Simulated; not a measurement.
**InBi: from the listed structure to its properties**

This session takes InBi and sets out to relax cell and atoms and see whether it has a gap, which orbitals make up the states near it and how charge is shared.

The COD entry's cell or inner coordinates are ideal or old and differ from later refinements, so a difference from it is no clean test against experiment.

Computed with an electronic-structure code (DFT r2SCAN, scalar-relativistic, plane waves, PAW, unless a step's input says otherwise).

**What was measured.**

“A topological material in the III-V family: heteroepitaxial InBi on InAs”, 2018, arxiv:1806.03061 quotes, for a bulk crystal of InBi: lattice constant a 5.01 Å.

“Extremely large magnetoresistance induced by hidden three-dimensional Dirac bands in nonmagnetic semimetal InBi”, 2018, arxiv:1811.09383 reports, for a bulk crystal of InBi: lattice constant c 4.776 Å.

The runs below are set against these values where they give the same quantity.

**1. The structure to begin with**

It takes space group P4/nmm (No. 129, tetragonal). Conventional cell: a = 4.959 Å, b = 4.959 Å, c = 4.840 Å, α = 90.00°, β = 90.00°, γ = 90.00°. In (site symmetry -4m2) has 4 Bi at 3.12 Å and 4 In at 3.51 Å as nearest neighbours. Around Bi (site symmetry 4mm) lie 4 In at 3.12 Å.

As a file:

```
CELL_PARAMETERS angstrom
4.95890 0.00000 0.00000
0.00000 4.95890 0.00000
0.00000 0.00000 4.83960
ATOMIC_POSITIONS crystal
In 0.00000 0.00000 0.00000
In 0.50000 0.50000 0.00000
Bi 0.00000 0.50000 0.39180
Bi 0.50000 0.00000 0.60820
```

The structure comes from the Crystallography Open Database.

**2. Probe: one point at the start**

Input file input.yaml:

```yaml
crystal:
  lattice:
    - [4.9589, 0.0, 0.0]
    - [0.0, 4.9589, 0.0]
    - [0.0, 0.0, 4.8396]
  atoms:
    - { symbol: In, position: [0.0, 0.0, 0.0] }
    - { symbol: In, position: [0.5, 0.5, 0.0] }
    - { symbol: Bi, position: [0.0, 0.5, 0.3918] }
    - { symbol: Bi, position: [0.5, 0.0, 0.6082] }
basis:
  ecutwfc: 500
kpoints:
  mp_grid: { grid: [4, 4, 4] }
hamiltonian:
  xc: r2scan
scf:
  occupations: { method: gaussian, width: 0.1 }
output:
  forces: true
  stress: true
  eigenvalues: true
```

On the command line:

```console
dft run input.yaml --threads 2 --pin off --max-ram 5120MiB --backend cpu --events-out ev --progress --plain --runs-dir out
```

Output, cut to the lines that bear on the results:

```text
Warning: RAYON_NUM_THREADS=2 ignored (pool sized by the plan → 2); use --threads N
[...]
Pseudopotentials: kind: paw
Pseudopotential: In, paw, valence charge 13, recommended cutoff 500 eV (meta_gga), In.paw
Pseudopotential: Bi, paw, valence charge 15, recommended cutoff 500 eV (meta_gga), Bi.paw
Functional definition: r2SCAN
[...]
Crystal: 4 atoms, lattice volume = 119.009 Å³
Basis set: ecut = 500 eV, 2989 PW (Γ), exchange–correlation on 160×160×144 points (64 copies of the dense FFT grid, shifted against one another)
Bands: 34, of which v1, the nominal top of the filled ones, is band 28 counted from 1 (27 counted from 0)
Symmetry: 16 space group operations
[...]
SCF converged after 7 iterations
Free energy (F): -36045.799645 eV
[...]
E sigma→0 (E₀):  -36045.793736 eV
Entropy (-TS):   -0.011818 eV (-2.954 meV/atom)
Fermi energy:    10.171068 eV
[...]
--- Forces (eV/Å), atoms counted from 1 ---
  atom   1  In     0.00000000     0.00000000     0.00000000
  atom   2  In     0.00000000     0.00000000    -0.00000000
  atom   3  Bi     0.00000000     0.00000000    -0.23841561
  atom   4  Bi     0.00000000     0.00000000     0.23841561
[...]
--- Stress (GPa, compression-positive) ---
        1.147486       0.000000       0.000000
        0.000000       1.147486       0.000000
        0.000000       0.000000       0.619291
  P = ⅓ Tr σ = 0.9714 GPa (9.714 kbar)
--- Band table (eV; the first three rows and the last of 18) ---
[...]
```

Wall time 8.3 s (2 threads of AMD EPYC (Zen 3), shared host); peak memory 0.69 GiB.

The probe gives pressure 1.0 GPa, largest force 0.24 eV/Å, gap on this mesh none (metal). The gap decides the next run's mesh: 8×8×10 points.

[end of part 1 of 3]
